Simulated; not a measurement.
# TlPd3: from the listed structure to its properties

Aim: for TlPd3, find the equilibrium cell, see whether it has a gap, which orbitals make up the states near it and how charge is shared and compare with the cell as listed.

Computed with an electronic-structure code (DFT PBE, scalar-relativistic, plane waves, PAW, unless a step's input says otherwise).

## (1) The system as given

It takes space group P4/mmm (No. 123, tetragonal). Conventional cell: a = 4.048 Å, b = 4.048 Å, c = 4.065 Å, α = 90.00°, β = 90.00°, γ = 90.00°. Tl (site symmetry 4/mmm) is surrounded by 12 Pd at 2.86 to 2.87 Å. Pd (site symmetry 4/mmm) is surrounded by 4 Tl at 2.86 Å and 8 Pd at 2.87 Å. Pd (site symmetry mmm) has 8 Pd at 2.86 to 2.87 Å and 4 Tl at 2.87 Å as nearest neighbours.

As a file:

```cif
data_structure
_symmetry_space_group_name_H-M 'P4/mmm'
_symmetry_Int_Tables_number 123
_cell_length_a 4.0477
_cell_length_b 4.0477
_cell_length_c 4.0654
_cell_angle_alpha 90.000
_cell_angle_beta 90.000
_cell_angle_gamma 90.000
_cell_volume 66.61
loop_
_atom_site_label
_atom_site_type_symbol
_atom_site_symmetry_multiplicity
_atom_site_Wyckoff_symbol
_atom_site_fract_x
_atom_site_fract_y
_atom_site_fract_z
_atom_site_occupancy
Tl1 Tl 1 a 0.00000 0.00000 0.00000 1
Pd1 Pd 1 c 0.50000 0.50000 0.00000 1
Pd2 Pd 2 e 0.50000 0.00000 0.50000 1
```

Source of the structure: the Materials Project (structure only).

## (2) A first look at the start

Contents of input.yaml:

```yaml
crystal:
  lattice:
    - [4.04772495, 0.0, 0.0]
    - [0.0, 4.04772495, 0.0]
    - [0.0, 0.0, 4.06539534]
  atoms:
    - { symbol: Tl, position: [0.0, 0.0, 0.0] }
    - { symbol: Pd, position: [0.5, 0.5, 0.0] }
    - { symbol: Pd, position: [0.5, 0.0, 0.5] }
    - { symbol: Pd, position: [0.0, 0.5, 0.5] }
basis:
  ecutwfc: 420
kpoints:
  mp_grid: { grid: [4, 4, 4] }
hamiltonian:
  xc: pbe
scf:
  occupations: { method: gaussian, width: 0.1 }
output:
  forces: true
  stress: true
  eigenvalues: true
```

The log of the run, cut to the lines that bear on the results:

```text
Warning: RAYON_NUM_THREADS=1 ignored (pool sized by the plan → 1); use --threads N
[...]
Pseudopotentials: kind: paw
Pseudopotential: Tl, paw, valence charge 13, recommended cutoff 420 eV (normal), Tl.paw
Pseudopotential: Pd, paw, valence charge 18, recommended cutoff 420 eV (normal), Pd.paw
Functional definition: PBE
[...]
Crystal: 4 atoms, lattice volume = 66.608 Å³
Basis set: ecut = 420 eV, 1325 PW (Γ), exchange–correlation on 60×60×60 points (8 copies of the dense FFT grid, shifted against one another)
Bands: 41, of which v1, the nominal top of the filled ones, is band 34 counted from 1 (33 counted from 0)
Symmetry: 16 space group operations
Space group: P4/mmm (ITA 123), of the structure as read, at distance tolerance 4.1e-5 Å
[...]
SCF converged after 7 iterations
Free energy (F): -32363.477456 eV
[...]
E sigma→0 (E₀):  -32363.468766 eV
Entropy (-TS):   -0.017379 eV (-4.345 meV/atom)
Fermi energy:    17.779487 eV
[...]
--- Forces (eV/Å), atoms counted from 1 ---
  atom   1  Tl     0.00000000     0.00000000     0.00000000
  atom   2  Pd     0.00000000     0.00000000     0.00000000
  atom   3  Pd     0.00000000    -0.00000000     0.00000000
  atom   4  Pd     0.00000000     0.00000000     0.00000000
[...]
--- Stress (GPa, compression-positive) ---
        2.860265       0.000000       0.000000
        0.000000       2.860265       0.000000
        0.000000       0.000000       2.855794
  P = ⅓ Tr σ = 2.8588 GPa (28.588 kbar)
--- Band table (eV; the first three rows and the last of 18) ---
[...]
```

Wall time 3.2 s (1 thread of an x86-64 CPU, shared host); peak memory 0.46 GiB.

The probe gives pressure 2.9 GPa, largest force 0.00 eV/Å, gap on this mesh none (metal). The gap decides the next run's mesh: 10×10×10 points.

[end of part 1 of 3]
